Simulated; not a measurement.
# CH7GaSn: a spread of methods and bases

Aim: run CH7GaSn under a spread of inputs, and see what each costs and gives.

The runs use an electronic-structure code, Gaussian basis; the settings change from run to run.

**1. The relaxed structure**

The geometry comes from an earlier relaxation with PBE0-D4 in a triple-zeta def2 set; it is a stationary point, not always the lowest conformer. Sn takes a core potential in def2 sets; no spin-orbit term is included.

SMILES `[CH3][SnH2][GaH2]`, 10 atoms, charge 0, spin multiplicity 1.

Atoms are counted from 1 here; the program's logs count them from 0.

Bond lengths: C1–Sn2 2.149 Å, C1–H4 1.090 Å, C1–H5 1.090 Å, C1–H6 1.090 Å, Sn2–Ga3 2.622 Å, Sn2–H7 1.717 Å, Sn2–H8 1.717 Å, Ga3–H9 1.576 Å, Ga3–H10 1.574 Å. Angles: Sn2–C1–H4 109.9°, Sn2–C1–H5 110.0°, Sn2–C1–H6 110.0°, H4–C1–H5 109.1°, H4–C1–H6 109.1°, H5–C1–H6 108.9°, C1–Sn2–Ga3 113.9°, C1–Sn2–H7 107.9°, C1–Sn2–H8 108.0°, Ga3–Sn2–H7 110.2°, Ga3–Sn2–H8 110.6°, H7–Sn2–H8 106.0°, Sn2–Ga3–H9 121.1°, Sn2–Ga3–H10 120.9°, H9–Ga3–H10 118.0°.

**2. B3LYP5/x2c-TZVPPall**

Set apart from the defaults: charge +1, multiplicity 2, relativity set to scalar, high accuracy, the search for lower states set to full.

Input file in.yaml:

```yaml
crystal:
  periodic: [false, false, false]
  atoms:
    - {symbol: C, position_ang: [-1.630337, 0.570088, -0.523906]}
    - {symbol: Sn, position_ang: [0.239589, -0.482321, -0.646758]}
    - {symbol: Ga, position_ang: [1.786896, -0.142585, 1.442108]}
    - {symbol: H, position_ang: [-2.223335, 0.378238, -1.418308]}
    - {symbol: H, position_ang: [-2.188026, 0.236891, 0.351469]}
    - {symbol: H, position_ang: [-1.449635, 1.641829, -0.439898]}
    - {symbol: H, position_ang: [-0.106940, -2.150302, -0.863698]}
    - {symbol: H, position_ang: [1.039775, 0.025529, -2.078605]}
    - {symbol: H, position_ang: [1.310745, 0.711516, 2.677708]}
    - {symbol: H, position_ang: [3.221270, -0.788882, 1.499897]}
basis:
  gaussian: {orbitals: x2c-TZVPPall}
total_charge: 1
magnetization: {spin_polarized: true, initial_magnetization: 1}
hamiltonian: {xc: {name: B3LYP5}, pseudopotentials: {relativity: scalar}}
accuracy: high
scf: {lower_state_search: full}
```

Started as:

```console
$ dft run in.yaml --threads 2 --pin off --events-out ev --progress --plain --max-ram 4352MiB
```

What it wrote:

```text
Functional definition: B3LYP5
  name "B3LYP5"
  cite "Stephens, Devlin, Chabalowski & Frisch, J. Phys. Chem. 98, 11623 (1994) doi:10.1021/j100096a001"
  cite "Becke, Phys. Rev. A 38, 3098 (1988) doi:10.1103/PhysRevA.38.3098"
  cite "Lee, Yang & Parr, Phys. Rev. B 37, 785 (1988) doi:10.1103/PhysRevB.37.785"
  cite "Vosko, Wilk & Nusair, Can. J. Phys. 58, 1200 (1980) doi:10.1139/p80-159"
  parameter a0 = 0.2
  parameter ax = 0.72
  parameter ac = 0.81
  exchange = (1 - a0 - ax)*slater_x + ax*b88_x + a0*exact_x
  correlation = (1 - ac)*vwn5_c + ac*lyp_c
4179 factors; integrals over basis functions are off by at most 2.2e-8 eV
mean field evaluation 1: about -222092.8223 eV, gradient 5.6e1 eV
mean field evaluation 2: about -222092.8873 eV, gradient 5.6e1 eV
mean field evaluation 4: about -222102.6525 eV, gradient 2.4e1 eV
mean field evaluation 8: about -222106.8510 eV, gradient 4.6e-1 eV
mean field evaluation 16: about -222106.8703 eV, gradient 2.6e-2 eV
mean field evaluation 32: about -222106.8703 eV, gradient 7.6e-7 eV
mean field evaluation 64: about -222088.8547 eV, gradient 3.8e1 eV
mean field evaluation 96: about -222056.5732 eV, gradient 3.7e1 eV
mean field evaluation 128: about -219240.6952 eV, gradient 5.2e2 eV
mean field -222106.87034408 eV, -8162.2769357011 hartree, gradient 2.2e-8 eV, S^2 0.753587; 9 other end points of the search recorded, 0 dependent functions left out
reference -222106.87039312 eV, -8162.2769375034 hartree; 47, 46 occupied and 190, 191 virtual orbitals, 4179 factors
Total energy: -222106.87039312 eV, -8162.2769375034 hartree
Relativity: scalar
```

Wall time 2.1 min (2 threads of Arm Neoverse V1, shared host); peak memory 2.1 GiB.

⟨S²⟩ 0.754.

**3. SPW92/def2-TZVPD**

Options: atoms shaken by 0.08 Å.

Input file in.yaml:

```yaml
crystal:
  periodic: [false, false, false]
  atoms:
    - {symbol: C, position_ang: [-1.606158, 0.537296, -0.353217]}
    - {symbol: Sn, position_ang: [0.221722, -0.511546, -0.654292]}
    - {symbol: Ga, position_ang: [1.936443, -0.117868, 1.403164]}
    - {symbol: H, position_ang: [-2.087223, 0.490706, -1.494053]}
    - {symbol: H, position_ang: [-2.307534, 0.091381, 0.277271]}
    - {symbol: H, position_ang: [-1.436267, 1.634016, -0.368038]}
    - {symbol: H, position_ang: [-0.280742, -2.234909, -0.827823]}
    - {symbol: H, position_ang: [1.055711, 0.070626, -2.108918]}
    - {symbol: H, position_ang: [1.312586, 0.670268, 2.631665]}
    - {symbol: H, position_ang: [3.223829, -0.721797, 1.546606]}
basis:
  gaussian: {orbitals: def2-TZVPD}
hamiltonian: {xc: {name: SPW92}}
```

The command is unchanged.

What it wrote:

```text
Functional definition: SPW92
  name "SPW92"
  cite "Dirac, Proc. Camb. Phil. Soc. 26, 376 (1930) doi:10.1017/S0305004100016108"
  cite "Slater, Phys. Rev. 81, 385 (1951) doi:10.1103/PhysRev.81.385"
  cite "Perdew & Wang, Phys. Rev. B 45, 13244 (1992) doi:10.1103/PhysRevB.45.13244"
  exchange = slater_x
  correlation = pw_c
1311 factors; their error is unknown
mean field evaluation 1: about -59244.6965 eV, gradient 7.7e1 eV
mean field evaluation 2: about -59184.6158 eV, gradient 1.4e2 eV
mean field evaluation 4: about -59256.0465 eV, gradient 1.3e1 eV
mean field evaluation 8: about -59256.4305 eV, gradient 1.8e-1 eV
mean field evaluation 16: about -59256.3936 eV, gradient 3.7e-4 eV
mean field -59256.39357411 eV, -2177.6322984223 hartree, gradient 5.5e-5 eV, S^2 0.000000; 0 other end points of the search recorded, 0 dependent functions left out
reference -59256.39363517 eV, -2177.6323006662 hartree; 33, 33 occupied and 177, 177 virtual orbitals, 1311 factors
Total energy: -59256.39363517 eV, -2177.6323006662 hartree
```

Wall time 2.6 s (2 threads of Arm Neoverse V1, shared host).

**4. MP2/def2-mTZVPP**

This run has finite nuclei.

Input file in.yaml:

```yaml
crystal:
  periodic: [false, false, false]
  atoms:
    - {symbol: C, position_ang: [-1.630337, 0.570088, -0.523906]}
    - {symbol: Sn, position_ang: [0.239589, -0.482321, -0.646758]}
    - {symbol: Ga, position_ang: [1.786896, -0.142585, 1.442108]}
    - {symbol: H, position_ang: [-2.223335, 0.378238, -1.418308]}
    - {symbol: H, position_ang: [-2.188026, 0.236891, 0.351469]}
    - {symbol: H, position_ang: [-1.449635, 1.641829, -0.439898]}
    - {symbol: H, position_ang: [-0.106940, -2.150302, -0.863698]}
    - {symbol: H, position_ang: [1.039775, 0.025529, -2.078605]}
    - {symbol: H, position_ang: [1.310745, 0.711516, 2.677708]}
    - {symbol: H, position_ang: [3.221270, -0.788882, 1.499897]}
basis:
  gaussian: {orbitals: def2-mTZVPP, nuclear_model: gaussian}
hamiltonian: {xc: {name: HF}}
correlation: {method: mp2}
```

The command is unchanged.

What it wrote:

```text
Functional definition: HF
  name "HF"
  cite "Fock, Z. Phys. 61, 126 (1930) doi:10.1007/BF01340294"
  parent pbe
  exchange = exact_x
  correlation = 0
1277 factors; integrals over basis functions are off by at most 1.1e-3 eV
mean field evaluation 1: about -59278.6423 eV, gradient 2.4e1 eV
mean field evaluation 2: about -59278.6456 eV, gradient 2.4e1 eV
mean field evaluation 4: about -59280.3972 eV, gradient 2.8e0 eV
mean field evaluation 8: about -59280.4262 eV, gradient 1.6e-4 eV
mean field -59280.42620820 eV, -2178.5154814354 hartree, gradient 2.7e-6 eV, S^2 0.000000; 0 other end points of the search recorded, 0 dependent functions left out
14 core orbitals not correlated: weight in the atoms' cores, before any rotation towards them, 1.000 or more for the frozen orbitals, at most 0.000 for the correlated occupied ones
reference -59280.42620820 eV, -2178.5154814354 hartree; 19, 19 occupied and 93, 93 virtual orbitals, 1277 factors
second order -13.75084700 eV of doubles, -0.00000000 eV of singles
Total energy: -59294.17705520 eV, -2179.0208157419 hartree
```

Wall time 2.3 s (2 threads of Arm Neoverse V1, shared host).

**5. wB97X-V/def2-SVPD**

Set apart from the defaults: the search for lower states set to off.

in.yaml: that of step 4 with these lines changed.

```diff
@@ -14,4 +14,4 @@
 basis:
-  gaussian: {orbitals: def2-mTZVPP, nuclear_model: gaussian}
-hamiltonian: {xc: {name: HF}}
-correlation: {method: mp2}
+  gaussian: {orbitals: def2-SVPD}
+hamiltonian: {xc: {name: wB97X-V}}
+scf: {lower_state_search: off}
```

Same command.

What it wrote:

```text
Functional definition: wB97X-V
  name "wB97X-V"
  cite "Mardirossian & Head-Gordon, Phys. Chem. Chem. Phys. 16, 9904 (2014) doi:10.1039/C3CP54374A"
  cite "Becke, J. Chem. Phys. 107, 8554 (1997) doi:10.1063/1.475007"
  cite "Vydrov & Van Voorhis, J. Chem. Phys. 133, 244103 (2010) doi:10.1063/1.3521275"
  parameter omega = 0.3/bohr
  parameter cx = 0.167
  parameter cx1 = 0.603
  parameter cx2 = 1.194
  parameter css0 = 0.556
  parameter css1 = -0.257
  parameter cos0 = 1.219
  parameter cos1 = -1.850
  parameter b = 6.0
  parameter c = 0.01
  exchange = spin_sum(e_x_unif_sr(omega)*poly(b97_u_x, 1 - cx, cx1, cx2)) + cx*exact_x_sr(omega) + exact_x_lr(omega)
  correlation = spin_sum(e_c_pw_same_spin*poly(b97_u_same, css0, css1))
      + integral(e_c_pw_opposite_spin*poly(b97_u_opposite, cos0, cos1)) + vv10(b, c)
these checks for a lower state are left out or cut short: stability, starts, cluster_reference, orbital_swaps, neighbouring_geometries, increment
1455 factors; their error is unknown
543 factors; integrals over basis functions are off by at most 7.7e-6 eV
mean field evaluation 1: about -59343.9421 eV, gradient 3.4e1 eV
mean field evaluation 2: about -59344.9586 eV, gradient 2.9e1 eV
mean field evaluation 4: about -59346.6040 eV, gradient 1.5e0 eV
mean field evaluation 8: about -59346.6124 eV, gradient 5.2e-2 eV
mean field evaluation 16: about -59346.7868 eV, gradient 2.1e-5 eV
mean field -59346.78683200 eV, -2180.9541893791 hartree, gradient 6.4e-6 eV, S^2 0.000000; 0 other end points of the search recorded, 0 dependent functions left out
reference -59346.78682921 eV, -2180.9541892767 hartree; 33, 33 occupied and 113, 113 virtual orbitals, 1455 factors
Total energy: -59346.78682921 eV, -2180.9541892767 hartree
Checks for a lower state left out: stability, starts, cluster_reference, orbital_swaps, neighbouring_geometries, increment
```

Run time: 7.5 s. Hardware: 2 threads of Arm Neoverse V1, shared host.

**6. SPW92/STO-3G**

Set apart from the defaults: high accuracy.

in.yaml: that of step 5 with these lines changed.

```diff
@@ -14,4 +14,5 @@
 basis:
-  gaussian: {orbitals: def2-SVPD}
-hamiltonian: {xc: {name: wB97X-V}}
-scf: {lower_state_search: off}
+  gaussian: {orbitals: STO-3G}
+hamiltonian: {xc: {name: SPW92}}
+accuracy: high
+output: {forces: true}
```

Same command.

What it wrote:

```text
Functional definition: SPW92
  name "SPW92"
  cite "Dirac, Proc. Camb. Phil. Soc. 26, 376 (1930) doi:10.1017/S0305004100016108"
  cite "Slater, Phys. Rev. 81, 385 (1951) doi:10.1103/PhysRev.81.385"
  cite "Perdew & Wang, Phys. Rev. B 45, 13244 (1992) doi:10.1103/PhysRevB.45.13244"
  exchange = slater_x
  correlation = pw_c
1014 factors; integrals over basis functions are off by at most 2.3e-8 eV
mean field evaluation 1: about -213687.7718 eV, gradient 3.2e2 eV
mean field evaluation 2: about -214492.5746 eV, gradient 1.8e2 eV
mean field evaluation 4: about -214930.2519 eV, gradient 8.2e1 eV
mean field evaluation 8: about -214937.0457 eV, gradient 7.6e1 eV
mean field evaluation 16: about -214968.9695 eV, gradient 9.2e0 eV
mean field evaluation 32: about -214969.3775 eV, gradient 4.0e-4 eV
mean field evaluation 64: about -214961.9612 eV, gradient 4.8e1 eV
mean field -214969.37753860 eV, -7899.9789130661 hartree, gradient 2.0e-8 eV, S^2 0.000000; 6 other end points of the search recorded, 0 dependent functions left out
the calculation of the forces begins
reference -214969.37754128 eV, -7899.9789131645 hartree; 47, 47 occupied and 10, 10 virtual orbitals, 1014 factors
Total energy: -214969.37754128 eV, -7899.9789131645 hartree
Atom 0 at    -1.630337     0.570088    -0.523906 Å, force     1.420734    -0.728212     0.016464 eV/Å
Atom 1 at     0.239589    -0.482321    -0.646758 Å, force     0.707182    -0.213326     0.308058 eV/Å
Atom 2 at     1.786896    -0.142585     1.442108 Å, force     0.159551     0.001652     0.290852 eV/Å
Atom 3 at    -2.223335     0.378238    -1.418308 Å, force    -0.213479    -0.007816    -0.212657 eV/Å
Atom 4 at    -2.188026     0.236891     0.351469 Å, force    -0.227815    -0.011717     0.183087 eV/Å
Atom 5 at    -1.449635     1.641829    -0.439898 Å, force    -0.078986     0.284626     0.017337 eV/Å
Atom 6 at    -0.106940    -2.150302    -0.863698 Å, force     0.279540     1.321977     0.207921 eV/Å
Atom 7 at     1.039775     0.025529    -2.078605 Å, force    -0.606370    -0.374700     1.188224 eV/Å
Atom 8 at     1.310745     0.711516     2.677708 Å, force     1.056065    -1.531076    -2.094444 eV/Å
Atom 9 at     3.221270    -0.788882     1.499897 Å, force    -2.496422     1.258592     0.095157 eV/Å
Dipole moment:    -0.095376    -0.017780    -0.096466 e Å
```

It took 4.8 s on 2 threads of Arm Neoverse V1, shared host.

Largest force 2.801 eV/Å, dipole 0.66 D.

**7. B97M-V/ANO-RCC-VTZP**

This run has atoms shaken by 0.15 Å, a point charge of 2.00 e beside it.

Input file in.yaml:

```yaml
crystal:
  periodic: [false, false, false]
  atoms:
    - {symbol: C, position_ang: [-1.556356, 0.563627, -0.413364]}
    - {symbol: Sn, position_ang: [0.361005, -0.538185, -0.839893]}
    - {symbol: Ga, position_ang: [1.963399, 0.129382, 1.437655]}
    - {symbol: H, position_ang: [-2.201542, 0.272936, -1.304749]}
    - {symbol: H, position_ang: [-2.351067, 0.481248, 0.313197]}
    - {symbol: H, position_ang: [-1.462298, 1.449836, -0.411301]}
    - {symbol: H, position_ang: [-0.118215, -2.160614, -0.633219]}
    - {symbol: H, position_ang: [0.970034, 0.302920, -2.103882]}
    - {symbol: H, position_ang: [1.273382, 0.817130, 2.609874]}
    - {symbol: H, position_ang: [3.408238, -0.583670, 1.818803]}
basis:
  gaussian: {orbitals: ANO-RCC-VTZP, point_charges: [{charge: 2.00, position_ang: [6.164, 0.468, 0.829]}]}
hamiltonian: {xc: {name: B97M-V}}
output: {forces: true}
```

The command is unchanged.

What it wrote:

```text
Functional definition: B97M-V
  name "B97M-V"
  cite "Mardirossian & Head-Gordon, J. Chem. Phys. 142, 074111 (2015) doi:10.1063/1.4907719"
  cite "Becke, J. Chem. Phys. 107, 8554 (1997) doi:10.1063/1.475007"
  cite "Vydrov & Van Voorhis, J. Chem. Phys. 133, 244103 (2010) doi:10.1063/1.3521275"
  # Of w^i u^j: cxij and so on, Table III.
  parameter cx00 = 1.000
  parameter cx01 = 1.308
  parameter cx02 = 1.901
  parameter cx10 = 0.416
  parameter cx11 = 3.070
  parameter css00 = 1.000
  parameter css02 = -1.855
  parameter css10 = -5.668
  parameter css32 = -20.497
  parameter css42 = -20.364
  parameter cos00 = 1.000
  parameter cos01 = 1.573
  parameter cos03 = -6.298
  parameter cos10 = 2.535
  parameter cos32 = -6.427
  parameter b = 6.0
  parameter c = 0.01
  gx(w, u) = cx00 + cx01*u + cx02*u^2 + (cx10 + cx11*u)*w
  gss(w, u) = css00 + css02*u^2 + css10*w + (css32*w^3 + css42*w^4)*u^2
  gos(w, u) = cos00 + cos01*u + cos03*u^3 + cos10*w + cos32*w^3*u^2
  exchange = spin_sum(e_x_unif_s*gx(b97_w, b97_u_x))
  correlation = spin_sum(e_c_pw_mod_same_spin*gss(b97_w, b97_u_same))
      + integral(e_c_pw_mod_opposite_spin*gos(b97_w_opposite, b97_u_opposite)) + vv10(b, c)
1714 factors; their error is unknown
mean field evaluation 1: about -222065.5178 eV, gradient 6.4e1 eV
mean field evaluation 2: about -221966.7197 eV, gradient 1.4e2 eV
mean field evaluation 4: about -222074.8299 eV, gradient 1.6e1 eV
mean field evaluation 8: about -222075.4151 eV, gradient 2.3e-1 eV
mean field evaluation 16: about -222075.3810 eV, gradient 4.5e-3 eV
mean field -222075.38102313 eV, -8161.1197245004 hartree, gradient 6.3e-5 eV, S^2 0.000000; 0 other end points of the search recorded, 0 dependent functions left out
the calculation of the forces begins
reference -222075.38116123 eV, -8161.1197295753 hartree; 47, 47 occupied and 192, 192 virtual orbitals, 1714 factors
Total energy: -222075.38116123 eV, -8161.1197295753 hartree
Relativity: scalar
Atom 0 at    -1.556356     0.563627    -0.413364 Å, force    -2.377834   -11.521758    -1.563191 eV/Å
Atom 1 at     0.361005    -0.538185    -0.839893 Å, force    -1.847526     0.659685     2.568004 eV/Å
Atom 2 at     1.963399     0.129382     1.437655 Å, force    -1.419865    -0.831072    -1.121021 eV/Å
Atom 3 at    -2.201542     0.272936    -1.304749 Å, force     1.167337     0.446000     0.553128 eV/Å
Atom 4 at    -2.351067     0.481248     0.313197 Å, force     0.601875    -1.232730     1.091024 eV/Å
Atom 5 at    -1.462298     1.449836    -0.411301 Å, force     1.985956    11.915050    -0.685428 eV/Å
Atom 6 at    -0.118215    -2.160614    -0.633219 Å, force     0.445556    -0.172117    -0.369083 eV/Å
Atom 7 at     0.970034     0.302920    -2.103882 Å, force     0.539380     0.171226    -1.105639 eV/Å
Atom 8 at     1.273382     0.817130     2.609874 Å, force     0.219531     0.337041     0.580919 eV/Å
Atom 9 at     3.408238    -0.583670     1.818803 Å, force     1.858747     0.853636    -0.544572 eV/Å
Dipole moment:    -1.526004     0.026104    -0.665279 e Å
```

Wall time 55 s (2 threads of Arm Neoverse V1, shared host); peak memory 0.62 GiB.

Largest force 12.099 eV/Å, dipole 8.00 D.

**8. r2SCANh/def2-TZVP**

This run has atoms shaken by 0.15 Å, relativity set to scalar, the search for lower states set to full.

Input file in.yaml:

```yaml
crystal:
  periodic: [false, false, false]
  atoms:
    - {symbol: C, position_ang: [-1.699251, 0.523840, -0.429524]}
    - {symbol: Sn, position_ang: [0.266353, -0.365778, -0.675159]}
    - {symbol: Ga, position_ang: [1.651707, 0.067062, 1.584596]}
    - {symbol: H, position_ang: [-2.335131, 0.312741, -1.571350]}
    - {symbol: H, position_ang: [-2.474290, -0.031982, 0.539263]}
    - {symbol: H, position_ang: [-1.672535, 1.815546, -0.211702]}
    - {symbol: H, position_ang: [0.014181, -2.211509, -0.959763]}
    - {symbol: H, position_ang: [1.026331, -0.045501, -1.877281]}
    - {symbol: H, position_ang: [1.478432, 0.483757, 2.483007]}
    - {symbol: H, position_ang: [3.071219, -0.735596, 1.643333]}
basis:
  gaussian: {orbitals: def2-TZVP}
hamiltonian: {xc: {name: r2SCANh}, pseudopotentials: {relativity: scalar}}
scf: {lower_state_search: full}
```

The command is unchanged.

What it wrote:

```text
Functional definition: r2SCANh
  name "r2SCANh"
  cite "Bursch, Neugebauer, Ehlert & Grimme, J. Chem. Phys. 156, 134105 (2022) doi:10.1063/5.0086040"
  cite "Furness, Kaplan, Ning, Perdew & Sun, J. Phys. Chem. Lett. 11, 8208 (2020) doi:10.1021/acs.jpclett.0c02405"
  cite "Furness, Kaplan, Ning, Perdew & Sun, J. Phys. Chem. Lett. 11, 9248 (2020) doi:10.1021/acs.jpclett.0c03077"
  parent r2scan
  parameter a = 0.1
  parameter k0 = 0.174
  parameter k1 = 0.065
  parameter a1 = 4.9479
  exchange = (1 - a)*r2scan_x(k0 = k0, k1 = k1, a1 = a1) + a*exact_x
  correlation = r2scan_c
1282 factors; their error is unknown
mean field evaluation 1: about -59757.9252 eV, gradient 4.9e1 eV
mean field evaluation 2: about -59750.2520 eV, gradient 7.0e1 eV
mean field evaluation 4: about -59763.1847 eV, gradient 2.6e0 eV
mean field evaluation 8: about -59763.1980 eV, gradient 9.6e-2 eV
mean field evaluation 16: about -59763.2857 eV, gradient 4.1e-5 eV
mean field -59763.28574614 eV, -2196.2602421608 hartree, gradient 4.1e-5 eV, S^2 0.000000; 0 other end points of the search recorded, 0 dependent functions left out
reference -59763.28576248 eV, -2196.2602427613 hartree; 33, 33 occupied and 138, 138 virtual orbitals, 1282 factors
Total energy: -59763.28576248 eV, -2196.2602427613 hartree
Relativity: scalar
```

Wall time 8.5 s (2 threads of Arm Neoverse V1, shared host).

**9. The runs in one table**

```csv
level,charge,multiplicity,geometry,functions,energy (eV),time
B3LYP5/x2c-TZVPPall,1,2,relaxed,237,-222106.870,2.1 min
SPW92/def2-TZVPD,0,1,shaken,210,-59256.394,2.6 s
MP2/def2-mTZVPP,0,1,relaxed,126,-59294.177,2.3 s
wB97X-V/def2-SVPD,0,1,relaxed,146,-59346.787,7.5 s
SPW92/STO-3G,0,1,relaxed,57,-214969.378,4.8 s
B97M-V/ANO-RCC-VTZP,0,1,"shaken, point charge",239,-222075.381,55 s
r2SCANh/def2-TZVP,0,1,shaken,171,-59763.286,8.5 s
```

**10. Outcome**

```
                                         quantity                         value
                                             runs                             7
                                         quickest        MP2/def2-mTZVPP, 2.3 s
                                          slowest  B3LYP5/x2c-TZVPPall, 2.1 min
spread of total energies, same state and geometry                   155675.2 eV
```

In words: Run time spans a factor of 55, from MP2/def2-mTZVPP to B3LYP5/x2c-TZVPPall. The jobs differ in tasks and options as well as level. The totals spread over 155675 eV; they can't be compared across methods or bases. At the PBE0-D4/def2-TZVP geometry and in the same state, runs without warnings or point charges leave forces up to 2.80 eV/Å (SPW92/STO-3G).
